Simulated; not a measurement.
**CaMg: a listed cell, distorted in several ways**

How do energy, forces, pressure and gap of CaMg change under moves of single atoms, other functionals? Each case is one self-consistent run.

Program: an electronic-structure code. Level of theory: DFT PBEsol, scalar-relativistic, plane waves, PAW. These are calculated values, not measurements.

1 further run of the same task is left out (it didn't finish).

## 1. The system as given

It takes space group P-3m1 (No. 164, trigonal). The conventional cell has a = 3.637 Å, b = 3.637 Å, c = 11.336 Å, α = 90.00°, β = 90.00°, γ = 120.00°. Ca (site symmetry 3m) has 3 Mg at 3.48 Å and 9 Ca at 3.64 to 3.86 Å as nearest neighbours. Mg (site symmetry 3m) has 9 Mg at 3.30 to 3.64 Å and 3 Ca at 3.48 Å as nearest neighbours.

Structure file:

```xyz
4
Lattice="3.6367 0.0000 0.0000 -1.8183 3.1495 0.0000 0.0000 0.0000 11.3356" Properties=species:S:1:pos:R:3 pbc="T T T"
Ca    1.8183    1.0498    7.2890
Ca    0.0000    2.0996    4.0466
Mg    0.0000    2.0996   10.0599
Mg    1.8183    1.0498    1.2757
```

The structure comes from the Materials Project (structure only).

## 2. Functional and cell changed: LDA

What differs from the listed cell: strain xx, yy, zz, yz, xz, xy = +3.9, +3.9, +2.4, +0.0, +0.0, +0.0 %; atoms moved by 0.06 Å root mean square, at most 0.07 Å.

Contents of input.yaml:

```yaml
crystal:
  lattice:
    - [3.776960937, 0.0, 0.0]
    - [-1.8884804685, 3.2709441205, 0.0]
    - [0.0, 0.0, 11.6027790684]
  atoms:
    - { symbol: Ca, position: [0.66666667, 0.33333333, 0.6494937869] }
    - { symbol: Ca, position: [0.33333333, 0.66666667, 0.3505062131] }
    - { symbol: Mg, position: [0.33333333, 0.66666667, 0.8836999365] }
    - { symbol: Mg, position: [0.66666667, 0.33333333, 0.1163000635] }
basis:
  ecutwfc: 420
kpoints:
  mp_grid: { grid: [15, 15, 4] }
hamiltonian:
  xc: lda
scf:
  occupations: { method: gaussian, width: 0.1 }
output:
  forces: true
  stress: true
  eigenvalues: true
```

Launch:

```bash
$ dft run input.yaml --threads 1 --pin off --max-ram 1331MiB --backend cpu --events-out ev --progress --plain --runs-dir out
```

The program printed (excerpt; [...] marks lines left out):

```text
Warning: RAYON_NUM_THREADS=1 ignored (pool sized by the plan → 1); use --threads N
[...]
Pseudopotentials: kind: paw
Pseudopotential: Ca, paw, valence charge 10, recommended cutoff 420 eV (normal), Ca.paw
Pseudopotential: Mg, paw, valence charge 10, recommended cutoff 420 eV (normal), Mg.paw
Functional definition: SPW92
[...]
Crystal: 4 atoms, lattice volume = 143.343 Å³
Basis set: ecut = 420 eV, 2799 PW (Γ)
Bands: 24, of which v1, the nominal top of the filled ones, is band 20 counted from 1 (19 counted from 0)
Symmetry: 12 space group operations
Space group: P-3m1 (ITA 164), of the structure as read, at distance tolerance 5.2e-5 Å
k-points: 100 of 900
[...]
SCF iter   1: F=—  HF=-7347.905573 eV  |F-HF|=—  |Δ(HF+E_count)|=         —  Δρ=4.34e-3  dr2=1.81e-2  ethr=1.77e-3  ⟨swp⟩=7.8  Hψ=12460  notcnv=0
[...]
SCF iter   7: F=-7347.898876 eV  HF=-7347.898876 eV  |F-HF|=1.51e-8  |Δ(HF+E_count)|=   1.98e-8  Δρ=2.14e-6  dr2=2.40e-8  ethr=2.50e-10  ⟨swp⟩=5.7  Hψ=10431  notcnv=0
[...]
SCF converged after 7 iterations
Free energy (F): -7347.898876 eV
[...]
E sigma→0 (E₀):  -7347.888669 eV
Entropy (-TS):   -0.020414 eV (-5.104 meV/atom)
Fermi energy:    4.218038 eV
[...]
--- Forces (eV/Å), atoms counted from 1 ---
  atom   1  Ca     0.00000000     0.00000000    -0.09724268
  atom   2  Ca     0.00000000    -0.00000000     0.09724268
  atom   3  Mg     0.00000000     0.00000000     0.19960724
  atom   4  Mg     0.00000000    -0.00000000    -0.19960724
[...]
--- Stress (GPa, compression-positive) ---
       -2.792446      -0.000000       0.000000
       -0.000000      -2.792446       0.000000
        0.000000       0.000000      -3.226087
  P = ⅓ Tr σ = -2.9370 GPa (-29.370 kbar)
--- Band table (eV; the first three rows and the last of 100) ---
  k-point 0: bands = ["-71.3872", "-71.3868", "-38.8169", "-38.8169", "-38.8157", "-38.8157", "-38.8079", "-38.8028", "-37.2900", "-37.2862", "-18.5440", "-18.4960", "-18.4536", "-18.4536", "-18.4491", "-18.4491", "-0.8628", "0.4450", "0.9517", "3.4253", "3.9460", "5.7759", "6.5910", "6.5910"]
[...]
```

Run time: 32 s. Hardware: 1 thread of an Arm CPU, shared host; peak memory 0.49 GiB.

## 3. One atom moved

The change: atom 4 (Mg) moved by 0.15 Å.

Contents of input.yaml:

```yaml
crystal:
  lattice:
    - [3.6366936624, 0.0, 0.0]
    - [-1.8183468312, 3.1494690974, 0.0]
    - [0.0, 0.0, 11.335599]
  atoms:
    - { symbol: Ca, position: [0.66666667, 0.33333333, 0.64302] }
    - { symbol: Ca, position: [0.33333333, 0.66666667, 0.35698] }
    - { symbol: Mg, position: [0.33333333, 0.66666667, 0.887458] }
    - { symbol: Mg, position: [0.6904802074, 0.3809604047, 0.112542] }
basis:
  ecutwfc: 420
kpoints:
  mp_grid: { grid: [12, 12, 4] }
hamiltonian:
  xc: pbesol
scf:
  occupations: { method: gaussian, width: 0.1 }
output:
  forces: true
  stress: true
  eigenvalues: true
```

Launch:

```bash
$ dft run input.yaml --threads 1 --pin off --max-ram 1331MiB --backend cpu --events-out ev --progress --plain --runs-dir out
```

The program printed (excerpt; [...] marks lines left out):

```text
Warning: RAYON_NUM_THREADS=1 ignored (pool sized by the plan → 1); use --threads N
[...]
[... 3 set-up lines as earlier in the session ...]
Functional definition: PBEsol
[...]
Crystal: 4 atoms, lattice volume = 129.834 Å³
Basis set: ecut = 420 eV, 2497 PW (Γ), exchange–correlation on 50×50×160 points (8 copies of the dense FFT grid, shifted against one another)
Bands: 24, of which v1, the nominal top of the filled ones, is band 20 counted from 1 (19 counted from 0)
Symmetry: 2 space group operations
Space group: Cm (ITA 8), of the structure as read, at distance tolerance 5.1e-5 Å
k-points: 164 of 576 (time reversal used)
[...]
SCF iter   1: F=—  HF=-7411.278336 eV  |F-HF|=—  |Δ(HF+E_count)|=         —  Δρ=2.53e-3  dr2=5.87e-2  ethr=1.77e-3  ⟨swp⟩=7.6  Hψ=21107  notcnv=0
[...]
SCF iter   7: F=-7411.273523 eV  HF=-7411.273523 eV  |F-HF|=1.53e-8  |Δ(HF+E_count)|=   4.26e-8  Δρ=2.54e-6  dr2=2.55e-8  ethr=2.50e-10  ⟨swp⟩=6.2  Hψ=16942  notcnv=0
[...]
SCF converged after 7 iterations
Free energy (F): -7411.273523 eV
[...]
E sigma→0 (E₀):  -7411.264758 eV
Entropy (-TS):   -0.017531 eV (-4.383 meV/atom)
Fermi energy:    5.045517 eV
[...]
--- Forces (eV/Å), atoms counted from 1 ---
  atom   1  Ca    -0.00000000     0.00113209     0.02015015
  atom   2  Ca     0.00000000     0.04844444    -0.01254337
  atom   3  Mg     0.00000000     0.03689283     0.12003392
  atom   4  Mg    -0.00000000    -0.08646890    -0.12764063
[...]
--- Stress (GPa, compression-positive) ---
       -0.192052      -0.000000      -0.000000
       -0.000000      -0.602401       0.037810
       -0.000000       0.037810      -0.859932
  P = ⅓ Tr σ = -0.5515 GPa (-5.515 kbar)
--- Band table (eV; the first three rows and the last of 164) ---
[... band rows left out ...]
[...]
```

Run time: 74 s. Hardware: 1 thread of an Arm CPU, shared host; peak memory 0.6 GiB.

Sizes of the forces (eV/Å): Ca1 0.02, Ca2 0.05, Mg3 0.13, Mg4 0.15.

## 4. One atom moved

What differs from the listed cell: atom 4 (Mg) moved by 0.09 Å.

input.yaml: that of step 3 with these lines changed.

```diff
@@ -9,3 +9,3 @@
     - { symbol: Mg, position: [0.33333333, 0.66666667, 0.887458] }
-    - { symbol: Mg, position: [0.6904802074, 0.3809604047, 0.112542] }
+    - { symbol: Mg, position: [0.6385384212, 0.3236301073, 0.112467015] }
 basis:
@@ -22 +22,2 @@
   eigenvalues: true
+  populations: true
```

Launch:

```bash
$ dft run input.yaml --threads 1 --pin off --max-ram 1331MiB --backend cpu --events-out ev --progress --plain --runs-dir out
```

The program printed (excerpt; [...] marks lines left out):

```text
Warning: RAYON_NUM_THREADS=1 ignored (pool sized by the plan → 1); use --threads N
[...]
[... 4 set-up lines as earlier in the session ...]
[...]
Crystal: 4 atoms, lattice volume = 129.834 Å³
Basis set: ecut = 420 eV, 2497 PW (Γ), exchange–correlation on 50×50×160 points (8 copies of the dense FFT grid, shifted against one another)
Bands: 24, of which v1, the nominal top of the filled ones, is band 20 counted from 1 (19 counted from 0)
Symmetry: 1 space group operations
Space group: P1 (ITA 1), of the structure as read, at distance tolerance 5.1e-5 Å
k-points: 292 of 576 (time reversal used)
[...]
SCF converged after 7 iterations
Free energy (F): -7411.277894 eV
[...]
E sigma→0 (E₀):  -7411.269150 eV
Entropy (-TS):   -0.017488 eV (-4.372 meV/atom)
Fermi energy:    5.045445 eV
[...]
--- Forces (eV/Å), atoms counted from 1 ---
  atom   1  Ca    -0.00067339    -0.00023017     0.02028412
  atom   2  Ca    -0.02993480    -0.00937110    -0.01845142
  atom   3  Mg    -0.02308976    -0.00710108     0.12383207
  atom   4  Mg     0.05369768     0.01670222    -0.12566476
[...]
--- Stress (GPa, compression-positive) ---
       -0.438268      -0.113767      -0.022585
       -0.113767      -0.353006      -0.007380
       -0.022585      -0.007380      -0.892809
  P = ⅓ Tr σ = -0.5614 GPa (-5.614 kbar)
--- Band table (eV; the first three rows and the last of 292) ---
[... band rows left out ...]
[...]
--- Löwdin populations: 4 sites ---
  site symbol       q [e]
     0     Ca      9.4380
     1     Ca      9.4380
     2     Mg      9.5753
     3     Mg      9.5751
  spilling = 0.049339 (of n_electrons = 40.000000)
```

Run time: 2.8 min. Hardware: 1 thread of an Arm CPU, shared host; peak memory 0.83 GiB.

Site by site:

| atom | Löwdin electrons |
| --- | --- |
| Ca1 | 9.44 |
| Ca2 | 9.44 |
| Mg3 | 9.58 |
| Mg4 | 9.58 |

The Löwdin counts miss 1.97 of the 40 electrons, which the atomic orbitals do not span, so they are no charges.

Sizes of the forces (eV/Å): Ca1 0.02, Ca2 0.04, Mg3 0.13, Mg4 0.14.

## 5. Functional and cell changed: LDA

The change: strain xx, yy, zz, yz, xz, xy = +3.1, +3.1, +3.1, +0.0, +0.0, +0.0 %.

Contents of input.yaml:

```yaml
crystal:
  lattice:
    - [3.7504858071, 0.0, 0.0]
    - [-1.8752429035, 3.2480159855, 0.0]
    - [0.0, 0.0, 11.6902898927]
  atoms:
    - { symbol: Ca, position: [0.66666667, 0.33333333, 0.64302] }
    - { symbol: Ca, position: [0.33333333, 0.66666667, 0.35698] }
    - { symbol: Mg, position: [0.33333333, 0.66666667, 0.887458] }
    - { symbol: Mg, position: [0.66666667, 0.33333333, 0.112542] }
basis:
  ecutwfc: 420
kpoints:
  mp_grid: { grid: [15, 15, 4] }
hamiltonian:
  xc: lda
scf:
  occupations: { method: gaussian, width: 0.1 }
output:
  forces: true
  stress: true
  eigenvalues: true
  populations: true
```

Launch:

```bash
$ dft run input.yaml --threads 1 --pin off --max-ram 1331MiB --backend cpu --events-out ev --progress --plain --runs-dir out
```

The program printed (excerpt; [...] marks lines left out):

```text
Warning: RAYON_NUM_THREADS=1 ignored (pool sized by the plan → 1); use --threads N
[...]
[... 4 set-up lines as earlier in the session ...]
[...]
Crystal: 4 atoms, lattice volume = 142.407 Å³
Basis set: ecut = 420 eV, 2823 PW (Γ)
Bands: 24, of which v1, the nominal top of the filled ones, is band 20 counted from 1 (19 counted from 0)
[... 2 set-up lines as earlier in the session ...]
k-points: 100 of 900
[...]
SCF iter   1: F=—  HF=-7347.930615 eV  |F-HF|=—  |Δ(HF+E_count)|=         —  Δρ=4.41e-3  dr2=3.06e-2  ethr=1.77e-3  ⟨swp⟩=8.0  Hψ=12523  notcnv=0
[...]
SCF iter   7: F=-7347.923527 eV  HF=-7347.923527 eV  |F-HF|=5.00e-8  |Δ(HF+E_count)|=   1.19e-7  Δρ=2.93e-6  dr2=6.75e-8  ethr=2.50e-10  ⟨swp⟩=3.8  Hψ=11289  notcnv=0
[...]
SCF converged after 7 iterations
Free energy (F): -7347.923527 eV
[...]
E sigma→0 (E₀):  -7347.913727 eV
Entropy (-TS):   -0.019601 eV (-4.900 meV/atom)
Fermi energy:    4.264643 eV
[...]
--- Forces (eV/Å), atoms counted from 1 ---
  atom   1  Ca     0.00000000     0.00000000     0.07031941
  atom   2  Ca     0.00000000    -0.00000000    -0.07031941
  atom   3  Mg    -0.00000000    -0.00000000     0.06018691
  atom   4  Mg     0.00000000     0.00000000    -0.06018691
[...]
--- Stress (GPa, compression-positive) ---
       -2.730287      -0.000000       0.000000
       -0.000000      -2.730287       0.000000
        0.000000       0.000000      -3.660070
  P = ⅓ Tr σ = -3.0402 GPa (-30.402 kbar)
--- Band table (eV; the first three rows and the last of 100) ---
[... band rows left out ...]
[...]
--- Löwdin populations: 4 sites ---
  site symbol       q [e]
     0     Ca      9.4438
     1     Ca      9.4438
     2     Mg      9.6102
     3     Mg      9.6102
  spilling = 0.047300 (of n_electrons = 40.000000)
```

It took 44 s on 1 thread of an Arm CPU, shared host; peak memory 0.48 GiB.

Per atom:

| atom | Löwdin electrons |
| --- | --- |
| Ca1 | 9.44 |
| Ca2 | 9.44 |
| Mg3 | 9.61 |
| Mg4 | 9.61 |

The Löwdin counts miss 1.89 of the 40 electrons, which the atomic orbitals do not span, so they are no charges.

## 6. Summary of results

```
step                              case  energy (meV/atom)  pressure (GPa)  largest force (eV/Å)  gap on the mesh (eV)
   2  functional and cell changed: LDA                n/a            -2.9                  0.20                  0.00
   3                    one atom moved               +0.0            -0.6                  0.15                  0.00
   4                    one atom moved               -1.1            -0.6                  0.14                  0.00
   5  functional and cell changed: LDA                n/a            -3.0                  0.07                  0.00
```

Energies are counted from step 3, with the smearing taken to zero. Other atoms or functionals have another zero of energy (n/a). A gap of 0.00 means none on the mesh at this level.

**Reading.** Among the distorted cells of the listed formula and level the largest force, 0.15 eV/Å, acts on Mg4 in step 3. The distorted cells of the listed formula and level show no gap on the mesh.
